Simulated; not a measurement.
**CuHO2 (triplet): B2PLYP, RPA-PBE over vertical spin and charge gaps, def2-SVP**

Aim: run CuHO2 (triplet) with these functionals over vertical spin and charge gaps, and hold them against the top wave-function level at the same points.

Program: an electronic-structure code, Gaussian basis. Level of theory: def2-SVP, all electrons in the functionals, frozen cores in the correlation of double hybrids and RPA. These are calculated values, not measurements.

Plan: B2PLYP, RPA-PBE, at charge 0, triplet; charge 0, singlet; charge 0, quintet; charge 1, doublet; charge 1, quartet.

12 further runs of the same task are left out: 5 for a known fault of the program, 1 that didn't finish, 6 set aside as unsound or not needed.

### 1 The system

The geometry is a PBE0/def2-TZVP stationary point (not a proven minimum).

4 atoms, charge 0, spin multiplicity 3.

Atoms are counted from 1 here; the program's logs count them from 0.

Bond lengths: Cu1–O2 1.712 Å, Cu1–O3 1.712 Å, Cu1–H4 1.431 Å. Angles: O2–Cu1–O3 177.0°, O2–Cu1–H4 91.5°, O3–Cu1–H4 91.5°.

No dispersion term is added.

The geometry shown and the zero of energy belong to the point charge 0, triplet. The yardstick, UCCSD(T), and other wave-function levels (R restricted, U unrestricted, valence and pair active spaces) come from earlier runs.

### 2 B2PLYP, charge 0, triplet

Input file in.yaml:

```yaml
crystal:
  periodic: [false, false, false]
  atoms:
    - {symbol: Cu, position_ang: [0.000000, 0.000288, 0.000000]}
    - {symbol: O, position_ang: [0.000000, 0.044480, -1.711810]}
    - {symbol: O, position_ang: [0.000000, 0.044481, 1.711810]}
    - {symbol: H, position_ang: [0.000000, -1.430279, 0.000000]}
basis:
  gaussian: {orbitals: def2-SVP}
magnetization: {spin_polarized: true, initial_magnetization: 2}
hamiltonian: {xc: {name: B2PLYP}}
correlation: {electrons: outside_noble_gas}
```

The run is started by

```bash
> dft run in.yaml --threads 1 --pin off --events-out ev --progress --plain --max-ram 4096MiB --backend cpu
```

The program printed:

```text
Functional definition: B2PLYP
  name "B2PLYP"
  cite "Grimme, J. Chem. Phys. 124, 034108 (2006) doi:10.1063/1.2148954"
  cite "Becke, Phys. Rev. A 38, 3098 (1988) doi:10.1103/PhysRevA.38.3098"
  cite "Lee, Yang & Parr, Phys. Rev. B 37, 785 (1988) doi:10.1103/PhysRevB.37.785"
  parameter a = 0.53
  parameter c = 0.27
  exchange = (1 - a)*b88_x + a*exact_x
  correlation = (1 - c)*lyp_c + c*(mp2_os + mp2_ss)
654 factors; integrals over basis functions are off by at most 1.2e-3 eV
mean field evaluation 1: about -48710.4944 eV, gradient 2.7e1 eV
mean field evaluation 2: about -48710.6236 eV, gradient 2.7e1 eV
mean field evaluation 4: about -48714.2270 eV, gradient 1.3e1 eV
mean field evaluation 8: about -48715.5711 eV, gradient 6.6e-1 eV
mean field evaluation 16: about -48715.5904 eV, gradient 6.3e-2 eV
mean field evaluation 32: about -48715.5908 eV, gradient 4.8e-4 eV
mean field evaluation 64: about -48715.5908 eV, gradient 3.2e-6 eV
mean field evaluation 96: about -48716.1956 eV, gradient 5.2e-2 eV
mean field evaluation 128: about -48716.1881 eV, gradient 2.8e-1 eV
mean field evaluation 160: about -48716.1778 eV, gradient 9.0e-1 eV
mean field evaluation 192: about -48716.1950 eV, gradient 2.7e-2 eV
mean field -48716.19608420 eV, -1790.2871850707 hartree, gradient 1.4e-6 eV, S^2 2.074374; 10 other end points of the search recorded, 0 dependent functions left out
11 core orbitals not correlated: weight in the atoms' cores, before any rotation towards them, 1.000 or more for the frozen orbitals, at most 0.000 for the correlated occupied ones
reference -48716.19624987 eV, -1790.2871911588 hartree; 13, 11 occupied and 40, 42 virtual orbitals, 654 factors
second order -23.02685317 eV of doubles, -0.00000000 eV of singles
Total energy: -48722.41350022 eV, -1790.5156708952 hartree
```

Wall time 41 s (1 thread of AMD EPYC 7R13, shared host).

From the report: ⟨S²⟩ of the determinant 2.074 (pure triplet: 2.00).

### 3 B2PLYP, charge 0, singlet

in.yaml: that of step 2 with these lines changed.

```diff
@@ -9,3 +9,3 @@
   gaussian: {orbitals: def2-SVP}
-magnetization: {spin_polarized: true, initial_magnetization: 2}
+magnetization: {spin_polarized: true, initial_magnetization: 0}
 hamiltonian: {xc: {name: B2PLYP}}
```

The command is unchanged.

The program printed:

```text
Functional definition: B2PLYP
  name "B2PLYP"
  cite "Grimme, J. Chem. Phys. 124, 034108 (2006) doi:10.1063/1.2148954"
  cite "Becke, Phys. Rev. A 38, 3098 (1988) doi:10.1103/PhysRevA.38.3098"
  cite "Lee, Yang & Parr, Phys. Rev. B 37, 785 (1988) doi:10.1103/PhysRevB.37.785"
  parameter a = 0.53
  parameter c = 0.27
  exchange = (1 - a)*b88_x + a*exact_x
  correlation = (1 - c)*lyp_c + c*(mp2_os + mp2_ss)
654 factors; integrals over basis functions are off by at most 1.2e-3 eV
mean field evaluation 1: about -48709.5995 eV, gradient 2.5e1 eV
mean field evaluation 2: about -48709.7251 eV, gradient 2.5e1 eV
mean field evaluation 4: about -48711.8438 eV, gradient 1.6e1 eV
mean field evaluation 8: about -48712.5826 eV, gradient 3.1e-1 eV
mean field evaluation 16: about -48712.5854 eV, gradient 3.7e-4 eV
mean field evaluation 32: about -48713.2038 eV, gradient 4.0e0 eV
mean field evaluation 64: about -48716.2195 eV, gradient 2.5e-1 eV
mean field evaluation 96: about -48716.2518 eV, gradient 1.8e-5 eV
mean field evaluation 128: about -48716.1992 eV, gradient 2.9e-1 eV
mean field -48716.25175316 eV, -1790.2892308671 hartree, gradient 4.9e-6 eV, S^2 1.166727; 12 other end points of the search recorded, 0 dependent functions left out
11 core orbitals not correlated: weight in the atoms' cores, before any rotation towards them, 1.000 or more for the frozen orbitals, at most 0.000 for the correlated occupied ones
reference -48716.25191917 eV, -1790.2892369678 hartree; 12, 12 occupied and 41, 41 virtual orbitals, 654 factors
second order -22.80144964 eV of doubles, -0.00000000 eV of singles
Total energy: -48722.40831057 eV, -1790.5154801789 hartree
```

It took 22 s on 1 thread of AMD EPYC 7R13, shared host.

From the report: ⟨S²⟩ of the determinant 1.167 (pure singlet: 0.00). The determinant is far from a pure spin state, so its energy mixes those of several spin states (harmless only where they are near-degenerate, as at dissociation).

From charge 0, triplet: +0.5 kJ/mol.

### 4 B2PLYP, charge 0, quintet

in.yaml: that of step 3 with these lines changed.

```diff
@@ -9,3 +9,3 @@
   gaussian: {orbitals: def2-SVP}
-magnetization: {spin_polarized: true, initial_magnetization: 0}
+magnetization: {spin_polarized: true, initial_magnetization: 4}
 hamiltonian: {xc: {name: B2PLYP}}
```

Launched as before.

The program printed:

```text
Functional definition: B2PLYP
  name "B2PLYP"
  cite "Grimme, J. Chem. Phys. 124, 034108 (2006) doi:10.1063/1.2148954"
  cite "Becke, Phys. Rev. A 38, 3098 (1988) doi:10.1103/PhysRevA.38.3098"
  cite "Lee, Yang & Parr, Phys. Rev. B 37, 785 (1988) doi:10.1103/PhysRevB.37.785"
  parameter a = 0.53
  parameter c = 0.27
  exchange = (1 - a)*b88_x + a*exact_x
  correlation = (1 - c)*lyp_c + c*(mp2_os + mp2_ss)
654 factors; integrals over basis functions are off by at most 1.2e-3 eV
mean field evaluation 1: about -48711.9354 eV, gradient 2.0e1 eV
mean field evaluation 2: about -48712.0907 eV, gradient 2.0e1 eV
mean field evaluation 4: about -48714.4461 eV, gradient 7.6e0 eV
mean field evaluation 8: about -48714.9078 eV, gradient 7.4e-1 eV
mean field evaluation 16: about -48714.9390 eV, gradient 2.1e-2 eV
mean field evaluation 32: about -48714.9391 eV, gradient 7.7e-6 eV
mean field evaluation 64: about -48714.7268 eV, gradient 6.0e0 eV
mean field -48715.11708335 eV, -1790.2475325209 hartree, gradient 2.1e-6 eV, S^2 6.044307; 7 other end points of the search recorded, 0 dependent functions left out
11 core orbitals not correlated: weight in the atoms' cores, before any rotation towards them, 1.000 or more for the frozen orbitals, at most 0.000 for the correlated occupied ones
reference -48715.11724612 eV, -1790.2475385024 hartree; 14, 10 occupied and 39, 43 virtual orbitals, 654 factors
second order -22.04105151 eV of doubles, -0.00000000 eV of singles
Total energy: -48721.06833003 eV, -1790.4662368022 hartree
```

Run time: 19 s. Hardware: 1 thread of AMD EPYC 7R13, shared host.

From the report: ⟨S²⟩ of the determinant 6.044 (pure quintet: 6.00).

From charge 0, triplet: +129.8 kJ/mol.

### 5 B2PLYP, charge 1, doublet

in.yaml: that of step 4 with these lines changed.

```diff
@@ -9,3 +9,4 @@
   gaussian: {orbitals: def2-SVP}
-magnetization: {spin_polarized: true, initial_magnetization: 4}
+total_charge: 1
+magnetization: {spin_polarized: true, initial_magnetization: 1}
 hamiltonian: {xc: {name: B2PLYP}}
```

The command is unchanged.

The program printed:

```text
Functional definition: B2PLYP
  name "B2PLYP"
  cite "Grimme, J. Chem. Phys. 124, 034108 (2006) doi:10.1063/1.2148954"
  cite "Becke, Phys. Rev. A 38, 3098 (1988) doi:10.1103/PhysRevA.38.3098"
  cite "Lee, Yang & Parr, Phys. Rev. B 37, 785 (1988) doi:10.1103/PhysRevB.37.785"
  parameter a = 0.53
  parameter c = 0.27
  exchange = (1 - a)*b88_x + a*exact_x
  correlation = (1 - c)*lyp_c + c*(mp2_os + mp2_ss)
654 factors; integrals over basis functions are off by at most 1.2e-3 eV
mean field evaluation 1: about -48690.8447 eV, gradient 5.3e1 eV
mean field evaluation 2: about -48690.9653 eV, gradient 5.3e1 eV
mean field evaluation 4: about -48698.5402 eV, gradient 2.6e1 eV
mean field evaluation 8: about -48702.1092 eV, gradient 1.8e0 eV
mean field evaluation 16: about -48703.0023 eV, gradient 3.2e0 eV
mean field evaluation 32: about -48696.0623 eV, gradient 2.7e1 eV
mean field evaluation 64: about -48695.5379 eV, gradient 2.5e1 eV
mean field evaluation 96: about -48706.0840 eV, gradient 6.2e-4 eV
mean field evaluation 128: about -48706.0828 eV, gradient 1.7e-1 eV
mean field evaluation 160: about -48702.8825 eV, gradient 1.8e0 eV
mean field evaluation 192: about -48705.8142 eV, gradient 7.6e-1 eV
mean field evaluation 224: about -48706.0840 eV, gradient 5.8e-6 eV
mean field evaluation 256: about -48705.8385 eV, gradient 1.7e-2 eV
mean field evaluation 288: about -48705.8385 eV, gradient 2.2e-2 eV
mean field evaluation 320: about -48706.0840 eV, gradient 2.3e-4 eV
mean field evaluation 352: about -48702.4840 eV, gradient 1.9e0 eV
mean field evaluation 384: about -48705.8283 eV, gradient 5.6e-1 eV
mean field evaluation 416: about -48705.1495 eV, gradient 3.4e-4 eV
mean field evaluation 448: about -48705.8345 eV, gradient 4.5e0 eV
mean field evaluation 480: about -48691.2762 eV, gradient 3.8e1 eV
mean field -48706.08403271 eV, -1789.9155740327 hartree, gradient 6.8e-6 eV, S^2 2.251755; 22 other end points of the search recorded, 0 dependent functions left out
11 core orbitals not correlated: weight in the atoms' cores, before any rotation towards them, 1.000 or more for the frozen orbitals, at most 0.000 for the correlated occupied ones
reference -48706.08420812 eV, -1789.9155804788 hartree; 12, 11 occupied and 41, 42 virtual orbitals, 654 factors
second order -20.24933444 eV of doubles, -0.00000000 eV of singles
Total energy: -48711.55152842 eV, -1790.1165007939 hartree
```

Wall time 67 s (1 thread of AMD EPYC 7R13, shared host).

From the report: ⟨S²⟩ of the determinant 2.252 (pure doublet: 0.75). The determinant is far from a pure spin state, so its energy mixes those of several spin states (harmless only where they are near-degenerate, as at dissociation).

From charge 0, triplet: +1048.0 kJ/mol.

### 6 B2PLYP, charge 1, quartet

in.yaml: that of step 5 with these lines changed.

```diff
@@ -10,3 +10,3 @@
 total_charge: 1
-magnetization: {spin_polarized: true, initial_magnetization: 1}
+magnetization: {spin_polarized: true, initial_magnetization: 3}
 hamiltonian: {xc: {name: B2PLYP}}
```

Same command.

The program printed:

```text
Functional definition: B2PLYP
  name "B2PLYP"
  cite "Grimme, J. Chem. Phys. 124, 034108 (2006) doi:10.1063/1.2148954"
  cite "Becke, Phys. Rev. A 38, 3098 (1988) doi:10.1103/PhysRevA.38.3098"
  cite "Lee, Yang & Parr, Phys. Rev. B 37, 785 (1988) doi:10.1103/PhysRevB.37.785"
  parameter a = 0.53
  parameter c = 0.27
  exchange = (1 - a)*b88_x + a*exact_x
  correlation = (1 - c)*lyp_c + c*(mp2_os + mp2_ss)
654 factors; integrals over basis functions are off by at most 1.2e-3 eV
mean field evaluation 1: about -48695.2925 eV, gradient 5.3e1 eV
mean field evaluation 2: about -48695.4217 eV, gradient 5.3e1 eV
mean field evaluation 4: about -48704.4718 eV, gradient 1.8e1 eV
mean field evaluation 8: about -48706.3040 eV, gradient 1.4e0 eV
mean field evaluation 16: about -48706.3823 eV, gradient 4.2e-2 eV
mean field evaluation 32: about -48706.3823 eV, gradient 5.2e-6 eV
mean field evaluation 64: about -48695.5760 eV, gradient 2.5e1 eV
mean field evaluation 96: about -48706.3823 eV, gradient 1.0e-4 eV
mean field evaluation 128: about -48706.3823 eV, gradient 4.9e-5 eV
mean field evaluation 160: about -48706.3823 eV, gradient 1.0e-4 eV
mean field evaluation 192: about -48706.3815 eV, gradient 9.0e-2 eV
mean field evaluation 224: about -48692.8896 eV, gradient 3.8e1 eV
mean field -48706.38231348 eV, -1789.9265356489 hartree, gradient 5.2e-6 eV, S^2 4.252028; 11 other end points of the search recorded, 0 dependent functions left out
11 core orbitals not correlated: weight in the atoms' cores, before any rotation towards them, 1.000 or more for the frozen orbitals, at most 0.000 for the correlated occupied ones
reference -48706.38248805 eV, -1789.9265420641 hartree; 13, 10 occupied and 40, 43 virtual orbitals, 654 factors
second order -20.41682655 eV of doubles, -0.00000000 eV of singles
Total energy: -48711.89503122 eV, -1790.1291242890 hartree
```

It took 19 s on 1 thread of AMD EPYC 7R13, shared host.

From the report: ⟨S²⟩ of the determinant 4.252 (pure quartet: 3.75). The determinant is far from a pure spin state, so its energy mixes those of several spin states (harmless only where they are near-degenerate, as at dissociation).

From charge 0, triplet: +1014.9 kJ/mol.

### 7 RPA-PBE, charge 0, triplet

in.yaml: that of step 6 with these lines changed.

```diff
@@ -9,5 +9,4 @@
   gaussian: {orbitals: def2-SVP}
-total_charge: 1
-magnetization: {spin_polarized: true, initial_magnetization: 3}
-hamiltonian: {xc: {name: B2PLYP}}
-correlation: {electrons: outside_noble_gas}
+magnetization: {spin_polarized: true, initial_magnetization: 2}
+hamiltonian: {xc: {name: PBE}}
+correlation: {method: rpa, electrons: outside_noble_gas}
```

Launched as before.

The program printed:

```text
Functional definition: PBE
  name "PBE"
  cite "Perdew, Burke & Ernzerhof, Phys. Rev. Lett. 77, 3865 (1996) doi:10.1103/PhysRevLett.77.3865"
  parent pbe
  parameter kappa = 0.804
  parameter beta = 0.06672455060314922
  exchange = pbe_x(kappa = kappa, mu = beta*pi^2/3)
  correlation = pbe_c(beta = beta)
654 factors; integrals over basis functions are off by at most 1.2e-3 eV
mean field evaluation 1: about -48698.2305 eV, gradient 9.5e1 eV
mean field evaluation 2: about -48698.2244 eV, gradient 9.5e1 eV
mean field evaluation 4: about -48716.8159 eV, gradient 3.9e1 eV
mean field evaluation 8: about -48724.1100 eV, gradient 1.7e1 eV
mean field evaluation 16: about -48725.4122 eV, gradient 7.6e-4 eV
mean field evaluation 32: about -48724.1855 eV, gradient 1.4e-3 eV
mean field evaluation 64: about -48725.4122 eV, gradient 2.0e-5 eV
mean field evaluation 96: about -48723.6939 eV, gradient 7.6e-1 eV
mean field evaluation 128: about -48724.5740 eV, gradient 3.1e-1 eV
mean field evaluation 160: about -48725.4122 eV, gradient 9.3e-6 eV
mean field -48725.41215937 eV, -1790.6258695863 hartree, gradient 9.3e-6 eV, S^2 2.066924; 14 other end points of the search recorded, 0 dependent functions left out
11 core orbitals not correlated: weight in the atoms' cores, before any rotation towards them, 1.000 or more for the frozen orbitals, at most 0.000 for the correlated occupied ones
reference -48666.01900710 eV, -1788.4432114984 hartree; 13, 11 occupied and 40, 42 virtual orbitals, 654 factors
Total energy: -48696.81512541 eV, -1789.5749479721 hartree
```

Wall time 18 s (1 thread of AMD EPYC 7R13, shared host).

From the report: ⟨S²⟩ of the determinant 2.067 (pure triplet: 2.00).

### 8 RPA-PBE, charge 0, singlet

in.yaml: that of step 7 with these lines changed.

```diff
@@ -9,3 +9,3 @@
   gaussian: {orbitals: def2-SVP}
-magnetization: {spin_polarized: true, initial_magnetization: 2}
+magnetization: {spin_polarized: true, initial_magnetization: 0}
 hamiltonian: {xc: {name: PBE}}
```

The command is unchanged.

The program printed:

```text
Functional definition: PBE
  name "PBE"
  cite "Perdew, Burke & Ernzerhof, Phys. Rev. Lett. 77, 3865 (1996) doi:10.1103/PhysRevLett.77.3865"
  parent pbe
  parameter kappa = 0.804
  parameter beta = 0.06672455060314922
  exchange = pbe_x(kappa = kappa, mu = beta*pi^2/3)
  correlation = pbe_c(beta = beta)
654 factors; integrals over basis functions are off by at most 1.2e-3 eV
mean field evaluation 1: about -48696.1163 eV, gradient 9.7e1 eV
mean field evaluation 2: about -48696.1105 eV, gradient 9.7e1 eV
mean field evaluation 4: about -48713.0633 eV, gradient 4.6e1 eV
mean field evaluation 8: about -48723.9346 eV, gradient 1.0e1 eV
mean field evaluation 16: about -48724.3368 eV, gradient 2.8e0 eV
mean field evaluation 32: about -48725.0982 eV, gradient 3.7e-1 eV
mean field evaluation 64: about -48725.0974 eV, gradient 1.4e-1 eV
mean field evaluation 96: about -48660.2315 eV, gradient 1.4e2 eV
mean field evaluation 128: about -48725.0909 eV, gradient 3.5e-1 eV
mean field evaluation 160: about -48704.6083 eV, gradient 2.6e1 eV
mean field evaluation 192: about -48725.1065 eV, gradient 3.3e-2 eV
mean field evaluation 224: about -48696.1163 eV, gradient 9.7e1 eV
mean field evaluation 256: about -48722.7273 eV, gradient 9.8e0 eV
mean field evaluation 288: about -48725.0930 eV, gradient 4.7e-4 eV
mean field evaluation 320: about -48725.0975 eV, gradient 4.3e-1 eV
mean field evaluation 352: about -48725.0373 eV, gradient 2.7e0 eV
mean field evaluation 384: about -48725.0685 eV, gradient 1.7e0 eV
mean field evaluation 416: about -48725.0837 eV, gradient 3.5e-1 eV
mean field evaluation 448: about -48724.1602 eV, gradient 2.9e0 eV
mean field evaluation 480: about -48725.1005 eV, gradient 5.0e-2 eV
mean field evaluation 512: about -48710.0804 eV, gradient 6.0e0 eV
mean field -48725.10076161 eV, -1790.6144259298 hartree, gradient 1.5e-6 eV, S^2 1.021916; 27 other end points of the search recorded, 0 dependent functions left out
11 core orbitals not correlated: weight in the atoms' cores, before any rotation towards them, 1.000 or more for the frozen orbitals, at most 0.000 for the correlated occupied ones
reference -48665.06729529 eV, -1788.4082367344 hartree; 12, 12 occupied and 41, 41 virtual orbitals, 654 factors
Total energy: -48696.44772654 eV, -1789.5614463126 hartree
```

Run time: 54 s. Hardware: 1 thread of AMD EPYC 7R13, shared host.

From the report: ⟨S²⟩ of the determinant 1.022 (pure singlet: 0.00). The determinant is far from a pure spin state, so its energy mixes those of several spin states (harmless only where they are near-degenerate, as at dissociation).

From charge 0, triplet: +35.4 kJ/mol.

### 9 RPA-PBE, charge 0, quintet

in.yaml: that of step 8 with these lines changed.

```diff
@@ -9,3 +9,3 @@
   gaussian: {orbitals: def2-SVP}
-magnetization: {spin_polarized: true, initial_magnetization: 0}
+magnetization: {spin_polarized: true, initial_magnetization: 4}
 hamiltonian: {xc: {name: PBE}}
```

Same command.

The program printed:

```text
Functional definition: PBE
  name "PBE"
  cite "Perdew, Burke & Ernzerhof, Phys. Rev. Lett. 77, 3865 (1996) doi:10.1103/PhysRevLett.77.3865"
  parent pbe
  parameter kappa = 0.804
  parameter beta = 0.06672455060314922
  exchange = pbe_x(kappa = kappa, mu = beta*pi^2/3)
  correlation = pbe_c(beta = beta)
654 factors; integrals over basis functions are off by at most 1.2e-3 eV
mean field evaluation 1: about -48686.3067 eV, gradient 1.1e2 eV
mean field evaluation 2: about -48686.3015 eV, gradient 1.1e2 eV
mean field evaluation 4: about -48716.2552 eV, gradient 3.7e1 eV
mean field evaluation 8: about -48723.3878 eV, gradient 2.8e0 eV
mean field evaluation 16: about -48723.4150 eV, gradient 4.9e-4 eV
mean field evaluation 32: about -48722.5997 eV, gradient 5.6e0 eV
mean field evaluation 64: about -48722.5997 eV, gradient 5.6e0 eV
mean field evaluation 96: about -48723.4149 eV, gradient 9.2e-2 eV
mean field evaluation 128: about -48723.4123 eV, gradient 6.1e-1 eV
mean field evaluation 160: about -48723.3393 eV, gradient 3.7e-1 eV
mean field -48723.41496160 eV, -1790.5524739221 hartree, gradient 8.5e-6 eV, S^2 6.009792; 9 other end points of the search recorded, 0 dependent functions left out
11 core orbitals not correlated: weight in the atoms' cores, before any rotation towards them, 1.000 or more for the frozen orbitals, at most 0.000 for the correlated occupied ones
reference -48668.43476728 eV, -1788.5319890477 hartree; 14, 10 occupied and 39, 43 virtual orbitals, 654 factors
Total energy: -48695.13706372 eV, -1789.5132803422 hartree
```

Wall time 21 s (1 thread of AMD EPYC 7R13, shared host).

From the report: ⟨S²⟩ of the determinant 6.010 (pure quintet: 6.00).

From charge 0, triplet: +161.9 kJ/mol.

(Continued in part 2 of 2.)
